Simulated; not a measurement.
# Si7Ge: vacancy-rich cells

This session takes Si7Ge and sets out to take atoms out of a supercell and find what the vacancies cost and do.

Method: DFT PBE, scalar-relativistic, plane waves, PAW.

2 further runs of the same task are left out: 2 set aside as unsound or not needed.

### 1 The system as given

It takes space group P-43m (No. 215, cubic). The conventional cell has a = 5.501 Å, b = 5.501 Å, c = 5.501 Å, α = 90.00°, β = 90.00°, γ = 90.00°. Si (site symmetry 3m) has 3 Si at 2.37 Å and 1 Ge at 2.41 Å as nearest neighbours. Si (site symmetry -42m) has 4 Si at 2.37 Å as nearest neighbours. Around Ge (site symmetry -43m) lie 4 Si at 2.41 Å.

As a file:

```cif
data_structure
_symmetry_space_group_name_H-M 'P 1'
_symmetry_Int_Tables_number 1
_cell_length_a 5.5007
_cell_length_b 5.5007
_cell_length_c 5.5007
_cell_angle_alpha 90.000
_cell_angle_beta 90.000
_cell_angle_gamma 90.000
_cell_volume 166.44
loop_
_atom_site_label
_atom_site_type_symbol
_atom_site_fract_x
_atom_site_fract_y
_atom_site_fract_z
_atom_site_occupancy
Si1 Si 0.25290 0.25290 0.25290 1
Si2 Si 0.00000 0.50000 0.50000 1
Si3 Si 0.50000 0.50000 0.00000 1
Si4 Si 0.50000 0.00000 0.50000 1
Si5 Si 0.74710 0.25290 0.74710 1
Si6 Si 0.74710 0.74710 0.25290 1
Si7 Si 0.25290 0.74710 0.74710 1
Ge1 Ge 0.00000 0.00000 0.00000 1
```

It goes back to an entry of the Materials Project, which need not be the stable form.

It is the result of an earlier relaxation at this level (volume 20.80 Å³/atom; gap on the mesh: 0.42 eV).

Its energy, with the smearing taken to zero, is -8745.5936 eV for the 8-atom cell on a 8×8×8 mesh; differences below count from it.

### 2 Next cell: 2 of 14 Si atoms taken out at random

From a supercell with 14 Si sites, 2 are emptied at random; the cell stays neutral and all atoms are shaken by 0.02 Å.

The cell holds 12 Si, 2 Ge: a = 7.779 Å, b = 7.779 Å, c = 7.779 Å, α = 60.00°, β = 60.00°, γ = 60.00°.

### 3 Relaxing on a coarse mesh

Cell and atoms move without symmetry, on a coarse mesh with loose thresholds.

input.yaml

```yaml
crystal:
  lattice:
    - [-5.5007067252, 5.5007067252, 0.0]
    - [0.0, 5.5007067252, -5.5007067252]
    - [-5.5007067252, 0.0, -5.5007067252]
  atoms:
    - { symbol: Si, position: [0.6273992022, 0.625796151, 0.1200891669] }
    - { symbol: Si, position: [0.9994086103, 0.5012919464, 0.9992440149] }
    - { symbol: Si, position: [0.5019159261, 5.55422e-05, 0.5012330414] }
    - { symbol: Si, position: [0.9959333172, 0.5065055091, 0.4997490345] }
    - { symbol: Si, position: [0.495862373, 0.5041028431, 0.9989577331] }
    - { symbol: Si, position: [0.9982979462, 0.9968059305, 0.4972036679] }
    - { symbol: Si, position: [0.6269649881, 0.6255750706, 0.630017536] }
    - { symbol: Si, position: [0.1296583611, 0.1233345177, 0.126727222] }
    - { symbol: Si, position: [0.6303130352, 0.118164244, 0.626260528] }
    - { symbol: Si, position: [0.1310376445, 0.6216653245, 0.1252140155] }
    - { symbol: Si, position: [0.1295172685, 0.6224877014, 0.6172912176] }
    - { symbol: Si, position: [0.6204058596, 0.1248779862, 0.128537576] }
    - { symbol: Ge, position: [0.9986897491, 0.0016809276, 0.9982670348] }
    - { symbol: Ge, position: [0.4985830481, 0.4960943767, 0.5026769143] }
  symmetry: { detect: false }
basis:
  ecutwfc: 420
kpoints:
  mp_grid: { grid: [2, 2, 2], shift: [0.5, 0.5, 0.5] }
hamiltonian:
  xc: pbe
scf:
  occupations: { method: gaussian, width: 0.1 }
  lower_state_search: "off"
output:
  forces: true
  stress: true
  eigenvalues: true
relax:
  adjacent_minimum: "off"
  f_tol: 0.04
  max_steps: 50
  cell: { stress_tol: 0.3 }
```

On the command line:

```
$ dft run input.yaml --threads 4 --pin off --max-ram 9216MiB --backend cpu --events-out ev --progress --plain --runs-dir out
```

The log of the run (excerpt; [...] marks lines left out):

```text
Warning: RAYON_NUM_THREADS=4 ignored (pool sized by the plan → 4); use --threads N
[...]
Pseudopotentials: kind: paw
Pseudopotential: Si, paw, valence charge 4, recommended cutoff 420 eV (normal), Si.paw
Pseudopotential: Ge, paw, valence charge 14, recommended cutoff 420 eV (normal), Ge.paw
Functional definition: PBE
[...]
Crystal: 14 atoms, lattice volume = 332.878 Å³
Basis set: ecut = 420 eV, 6423 PW (Γ), exchange–correlation on 108×108×108 points (8 copies of the dense FFT grid, shifted against one another)
Bands: 52, of which v1, the nominal top of the filled ones, is band 38 counted from 1 (37 counted from 0)
Symmetry: 1 space group operations
k-points: 4 of 8 (time reversal used)
[...]
relax step   7: F+E_penalty+E_count = -16214.63442707 eV  Δ(F+E_penalty+E_count) = -1.441e-1 eV  max|allowed force component| = 3.638e-1 eV/Å  Δτ_max = 0.1951 Å  P = -0.448 GPa  Ω = 301.883 Å³  energy of the carried Pulay correction = +3.791e-3 eV  (7 SCF iters, dr2 threshold 1.40e-6 eV, accepted)
[...]
relax step   9: F+E_penalty+E_count = -16215.08367094 eV  Δ(F+E_penalty+E_count) = -2.419e-1 eV  max|allowed force component| = 5.599e-1 eV/Å  Δτ_max = 0.1945 Å  P = -0.569 GPa  Ω = 300.291 Å³  energy of the carried Pulay correction = +3.996e-3 eV  (7 SCF iters, dr2 threshold 1.40e-6 eV, accepted)
relax step  10: F+E_penalty+E_count = -16215.24587580 eV  Δ(F+E_penalty+E_count) = -1.622e-1 eV  max|allowed force component| = 7.628e-1 eV/Å  Δτ_max = 0.1971 Å  P = -0.006 GPa  Ω = 297.963 Å³  energy of the carried Pulay correction = +4.297e-3 eV  (6 SCF iters, dr2 threshold 1.40e-6 eV, accepted)
```

### 4 More of the same log: 2 of 14 Si atoms taken out at random

Output, continued:

```text
relax step  11: F+E_penalty+E_count = -16215.36105470 eV  Δ(F+E_penalty+E_count) = -1.152e-1 eV  max|allowed force component| = 3.715e-1 eV/Å  Δτ_max = 0.1945 Å  P = +0.151 GPa  Ω = 296.735 Å³  energy of the carried Pulay correction = +4.457e-3 eV  (7 SCF iters, dr2 threshold 1.40e-6 eV, accepted)
relax step  12: F+E_penalty+E_count = -16215.39081942 eV  Δ(F+E_penalty+E_count) = -2.976e-2 eV  max|allowed force component| = 2.458e-1 eV/Å  Δτ_max = 0.0948 Å  P = -0.007 GPa  Ω = 296.872 Å³  energy of the carried Pulay correction = +4.439e-3 eV  (6 SCF iters, dr2 threshold 1.40e-6 eV, accepted)
relax step  13: F+E_penalty+E_count = -16215.31164237 eV  Δ(F+E_penalty+E_count) = +7.918e-2 eV  max|allowed force component| = 6.068e-1 eV/Å  Δτ_max = 0.2000 Å  P = -0.145 GPa  Ω = 299.445 Å³  energy of the carried Pulay correction = +4.105e-3 eV  (7 SCF iters, dr2 threshold 1.40e-6 eV, rejected (line search))
relax step  14: F+E_penalty+E_count = -16215.42907804 eV  Δ(F+E_penalty+E_count) = -3.826e-2 eV  max|allowed force component| = 8.543e-2 eV/Å  Δτ_max = 0.0772 Å  P = -0.045 GPa  Ω = 298.861 Å³  energy of the carried Pulay correction = +4.181e-3 eV  (9 SCF iters, accepted)
relax step  15: F+E_penalty+E_count = -16215.43310504 eV  Δ(F+E_penalty+E_count) = -4.027e-3 eV  max|allowed force component| = 6.756e-2 eV/Å  Δτ_max = 0.0368 Å  P = -0.006 GPa  Ω = 298.823 Å³  energy of the carried Pulay correction = +4.186e-3 eV  (6 SCF iters, dr2 threshold 4.56e-7 eV, accepted)
relax step  16: F+E_penalty+E_count = -16215.43525733 eV  Δ(F+E_penalty+E_count) = -2.152e-3 eV  max|allowed force component| = 3.628e-2 eV/Å  Δτ_max = 0.0094 Å  P = -0.012 GPa  Ω = 298.916 Å³  energy of the carried Pulay correction = +4.174e-3 eV  (5 SCF iters, dr2 threshold 2.85e-7 eV, accepted)
Initial wavefunctions: pseudopotential atomic-orbital guess (no wavefunctions were taken with the density)
iter 1 solved again at ethr=5.38e-7 eV; its pass at ethr=3.10e-3 eV (dr2=4.09e-4 eV) is discarded
SCF iter   1: F=—  HF=-16215.430846 eV  |F-HF|=—  |Δ(HF+E_count)|=         —  Δρ=2.44e-4  dr2=4.61e-6  ethr=5.38e-7  ⟨swp⟩=3.0  Hψ=1441  notcnv=0
preconditioner: auto → Resta (q_TF=auto, 2.172 Å⁻¹)  ε∞=5.7  [insulator: Δε(μ)=0.370 eV  Ē_g=7.450 eV  σ=0.100 eV  W_gap=0.99  n_scr=58 (ndim 8)  ℏωp=16.1 eV  f_vac=0.000  D(μ)=0.21/eV (n_scr^D=0)  ε∞_Penn≈5.7]
SCF iter   2: F=—  HF=-16215.433121 eV  |F-HF|=—  |Δ(HF+E_count)|=   2.28e-3  Δρ=1.24e-4  dr2=1.65e-6  ethr=6.07e-9  ⟨swp⟩=2.0  Hψ=361  notcnv=0
SCF iter   3: F=—  HF=-16215.433871 eV  |F-HF|=—  |Δ(HF+E_count)|=   7.50e-4  Δρ=2.76e-5  dr2=1.11e-7  ethr=2.17e-9  ⟨swp⟩=2.0  Hψ=360  notcnv=0
SCF iter   4: F=—  HF=-16215.433910 eV  |F-HF|=—  |Δ(HF+E_count)|=   3.85e-5  Δρ=2.05e-6  dr2=1.05e-8  ethr=1.46e-10  ⟨swp⟩=2.0  Hψ=360  notcnv=0
SCF iter   5: F=-16215.433910 eV  HF=-16215.433910 eV  |F-HF|=2.26e-9  |Δ(HF+E_count)|=   7.54e-8  Δρ=5.63e-7  dr2=2.47e-9  ethr=6.63e-12  ⟨swp⟩=7.5  Hψ=787  notcnv=0
SCF 17 converged in 5 iterations: F = -16215.433910 eV  dr2 = 2.47e-9
relax step  17: F+E_penalty+E_count = -16215.43390994 eV  Δ(F+E_penalty+E_count) = +1.347e-3 eV  max|allowed force component| = 3.631e-2 eV/Å  Δτ_max = 0.0000 Å  P = -0.018 GPa  Ω = 298.916 Å³  stress off target by 1.04e-1 GPa  SCF on the basis re-selected at this cell (its energy is not comparable with the rows above)  (5 SCF iters)
basis re-selected at this cell: Δ(F+E_penalty+E_count) = +1.347e-3 eV, ΔP = -0.006 GPa vs the last step (what re-selecting the basis moved, of the pressure what is left beyond the Pulay correction that the steps carried, after the strain that the cell walked since its last selection, with what the two solves' SCF thresholds leave and, on support functions, any second-order correction that the steps lacked; it is no measure of the basis error at this ecutwfc). This SCF's stress stands 1.04e-1 GPa from its target on what of the cell is left free (relax.cell.stress_tol is 3.00e-1 GPa) and its largest allowed force component is 3.63e-2 eV/Å (relax.f_tol is 4.00e-2 eV/Å): within both
SCF converged after 5 iterations
Free energy (F): -16215.433910 eV
Harris-Foulkes:  -16215.433910 eV  (|F-HF|=2.26e-9)
Internal energy: -16215.432870 eV  (E = F + TS)
E sigma→0 (E₀):  -16215.433390 eV
Entropy (-TS):   -0.001039 eV (-0.074 meV/atom)
Fermi energy:    5.902169 eV
--- Per-component energies (eV) ---
  E_band       = -302.944547
  E_kinetic    = 695.363133
  E_local      = -6430.828385  (includes V_loc(G=0)·N_el)
  E_nonlocal   = 1146.527358
  E_hartree    = 2809.899747
  E_xc         = -809.511256
  E_vxc        = -684.544900  (∫ρ·V_xc dr)
  E_paw        = -10188.285792  (= ΣΔE_a)
  E_vpaw       = -649.262938  (= ΣTr[D̂ρ^β])
  E_aug_tail   = 0.000671  (compensation charges beyond the density's cutoff)
  E_ewald      = -3438.598347
  E_smearing   = -0.001039  (= −TS)
  E_closure    = -0.000000  (closes the sum)
  Σ components = -16215.433910   (vs F -16215.433910, Δ=0.00e0)
--- Forces (eV/Å), atoms counted from 1 ---
  atom   1  Si    -0.00364827     0.00939419     0.01474704
  atom   2  Si    -0.00963461    -0.01097119    -0.00454874
  atom   3  Si    -0.01417532     0.03631491     0.01278855
  atom   4  Si    -0.00586647    -0.01805115     0.00584803
  atom   5  Si     0.00151252    -0.00599465    -0.00750378
  atom   6  Si    -0.00743788    -0.00279564    -0.01146295
  atom   7  Si     0.00643726    -0.00344981     0.00391980
  atom   8  Si     0.01131320    -0.00066250    -0.01556080
  atom   9  Si    -0.00718542    -0.01718299    -0.00619844
  atom  10  Si    -0.00358218     0.00668710    -0.00256056
  atom  11  Si     0.00708252     0.00992492     0.00620922
  atom  12  Si     0.02124361    -0.01760739     0.02056515
  atom  13  Ge     0.00413620     0.00139382    -0.01737319
  atom  14  Ge    -0.00019090     0.01300282     0.00112793
  max |Σ_I F_I| component: 4.26e-6 eV/Å
--- Stress (GPa, compression-positive) ---
       -0.007357      -0.030657       0.000296
       -0.030657      -0.089576      -0.024854
        0.000296      -0.024854       0.042483
  P = ⅓ Tr σ = -0.0181 GPa (-0.181 kbar)
--- Band table (eV) ---
  k-point 0: bands = ["-18.2702", "-18.2605", "-18.2385", "-18.2317", "-18.2208", "-18.1836", "-18.1661", "-18.1544", "-18.1506", "-18.1335", "-5.9103", "-4.1845", "-3.6338", "-3.2719", "-3.0262", "-2.8236", "-1.8005", "-1.4864", "-0.8603", "-0.5686", "-0.4516", "-0.0849", "0.1229", "1.5454", "2.1222", "2.8022", "3.1409", "3.3063", "3.6578", "3.9753", "4.2073", "4.3824", "4.5129", "5.0089", "5.3524", "5.4467", "5.6829", "6.5677", "6.8337", "7.2208", "7.4474", "7.7443", "7.8614", "7.9580", "8.1561", "8.3885", "8.6172", "8.8207", "8.9515", "9.1455", "9.4489", "9.6684"]
  k-point 1: bands = ["-18.2702", "-18.2605", "-18.2385", "-18.2317", "-18.2208", "-18.1836", "-18.1661", "-18.1544", "-18.1506", "-18.1335", "-5.3501", "-4.9195", "-3.9080", "-3.7236", "-2.9672", "-2.6217", "-2.0697", "-1.6696", "-0.4708", "-0.0915", "0.3619", "0.7815", "1.1345", "1.8969", "2.0314", "2.3683", "2.8102", "3.1187", "3.3488", "3.5014", "3.7278", "3.8825", "3.9777", "4.1808", "4.7001", "4.7799", "5.0899", "5.4702", "6.8447", "6.9973", "7.8446", "8.0074", "8.5362", "8.6688", "8.7699", "8.8900", "9.0103", "9.3755", "9.4461", "9.6366", "9.8204", "9.8947"]
  k-point 2: bands = ["-18.2702", "-18.2605", "-18.2385", "-18.2317", "-18.2208", "-18.1836", "-18.1661", "-18.1544", "-18.1506", "-18.1335", "-5.2438", "-4.8883", "-4.0154", "-3.6726", "-3.2573", "-2.6287", "-2.2815", "-1.2630", "-0.8251", "-0.2120", "0.3654", "1.0443", "1.4567", "2.0849", "2.2597", "2.8192", "3.0468", "3.2002", "3.4158", "3.4725", "3.5860", "3.9971", "4.2043", "4.3522", "4.6139", "4.9153", "5.0870", "5.1987", "5.4328", "6.0845", "7.0362", "7.7391", "7.9399", "7.9993", "8.5206", "8.7423", "8.8095", "9.2672", "9.3478", "9.6940", "9.9448", "10.2186"]
  k-point 3: bands = ["-18.2702", "-18.2605", "-18.2385", "-18.2317", "-18.2208", "-18.1836", "-18.1661", "-18.1544", "-18.1506", "-18.1335", "-5.4843", "-4.7812", "-3.9580", "-3.5071", "-3.2571", "-2.6255", "-1.8132", "-1.2490", "-0.6373", "-0.3230", "0.2098", "0.5277", "1.1320", "1.7801", "2.1291", "2.3095", "2.7986", "3.0925", "3.2237", "3.5102", "3.6546", "3.8109", "3.9984", "4.2571", "4.5789", "4.9940", "5.2625", "5.7145", "7.1145", "7.5481", "7.6611", "8.1719", "8.2789", "8.5284", "8.8570", "8.9796", "9.1027", "9.2891", "9.3777", "9.6181", "9.7585", "10.0442"]
--- Relaxed structure (16 steps of the walk, 15 accepted, 1 SCFs on fresh bases) ---
  F+E_penalty+E_count = -16215.43390994 eV   max|allowed force component| = 3.631e-2 eV/Å   (the final SCF, on the basis selected at the relaxed cell)
  cell:  # Å, volume = 298.9164 Å³
    - [-5.096714882334443, 5.632355828766472, -0.1141260455556877]
    - [-0.3217429795759858, 5.424738894746174, -5.5813227768212865]
    - [-5.044162291317013, 0.16667863657311802, -5.736387119824155]
  atoms:
    - { symbol: Si, position: [0.6036437942504214, 0.723175138217846, 0.07414389324428305] }
    - { symbol: Si, position: [0.994836035384741, 0.5127694057346734, 0.9907093239878254] }
    - { symbol: Si, position: [0.48898613142235947, 0.012981497116332175, 0.5199154154199361] }
    - { symbol: Si, position: [1.0219483189698195, 0.4161803552966715, 0.5349084552665138] }
    - { symbol: Si, position: [0.5077729069048278, 0.5265187428728597, 1.0122620567269676] }
    - { symbol: Si, position: [0.9080124493824288, 0.9773920780806219, 0.456952358550911] }
    - { symbol: Si, position: [0.632506268497382, 0.6125393126206877, 0.6372895812668169] }
    - { symbol: Si, position: [0.13117251252092346, 0.11241203599708198, 0.11085337270693715] }
    - { symbol: Si, position: [0.5954528779583443, 0.09124315346477652, 0.707367099284191] }
    - { symbol: Si, position: [0.13513530449192368, 0.600158619277065, 0.1341346186931105] }
    - { symbol: Si, position: [0.11786962943260171, 0.5957615034206185, 0.616426395246743] }
    - { symbol: Si, position: [0.7171251390034463, 0.14435072378100433, 0.17492149456316966] }
    - { symbol: Ge, position: [1.0325833963524893, 0.02534701292869379, 0.9113235473558854] }
    - { symbol: Ge, position: [0.496942564628289, 0.5176084921910662, 0.4902610905867083] }
```

Wall time 47 s (4 threads of Arm Neoverse V2, shared host); peak memory 0.7 GiB.

Step by step:

| step | energy from step 1 (eV/cell) | largest force component (eV/Å) | pressure (GPa) | volume (Å³) |
| --- | --- | --- | --- | --- |
| 1 | 0.0000 | 0.9371 | -2.33 | 332.88 |
| 2 | -0.4113 | 0.3815 | -0.28 | 310.32 |
| 3 | -0.5245 | 0.2313 | 0.54 | 302.83 |
| 4 | -0.6575 | 0.3248 | 0.45 | 299.69 |
| 5 | -0.7708 | 0.3153 | 0.13 | 300.47 |
| 6 | -0.8886 | 0.3151 | -0.20 | 301.29 |
| 7 | -1.0327 | 0.3638 | -0.45 | 301.88 |
| 8 | -1.2400 | 0.5501 | -0.47 | 301.31 |
| 9 | -1.4819 | 0.5599 | -0.57 | 300.29 |
| 10 | -1.6441 | 0.7628 | -0.01 | 297.96 |
| 11 | -1.7593 | 0.3715 | 0.15 | 296.74 |
| 12 | -1.7891 | 0.2458 | -0.01 | 296.87 |
| 13x | -1.7099 | 0.6068 | -0.14 | 299.45 |
| 14 | -1.8273 | 0.0854 | -0.05 | 298.86 |
| 15 | -1.8314 | 0.0676 | -0.01 | 298.82 |
| 16 | -1.8335 | 0.0363 | -0.01 | 298.92 |
| 17 | -1.8322 | 0.0363 | -0.02 | 298.92 |

Step 1 is the start. Step 17 repeats the geometry before on a plane-wave basis chosen anew for that cell, so the energy can jump there without any move; the table keeps such jumps. 1 step was tried and not accepted (marked x).

| input's cell | before | after | change |
| --- | --- | --- | --- |
| a (Å) | 7.779 | 7.597 | -2.3 % |
| b (Å) | 7.779 | 7.790 | +0.1 % |
| c (Å) | 7.779 | 7.641 | -1.8 % |
| α (°) | 60.00 | 54.52 | -5.48° |
| β (°) | 60.00 | 61.94 | +1.94° |
| γ (°) | 60.00 | 56.31 | -3.69° |
| volume (Å³/atom) | 23.78 | 21.35 | -10.2 % |

The atom that moved most is Si12, by 1.06 Å, apart from the change of the cell.

(Part 1 of 3 ends here.)
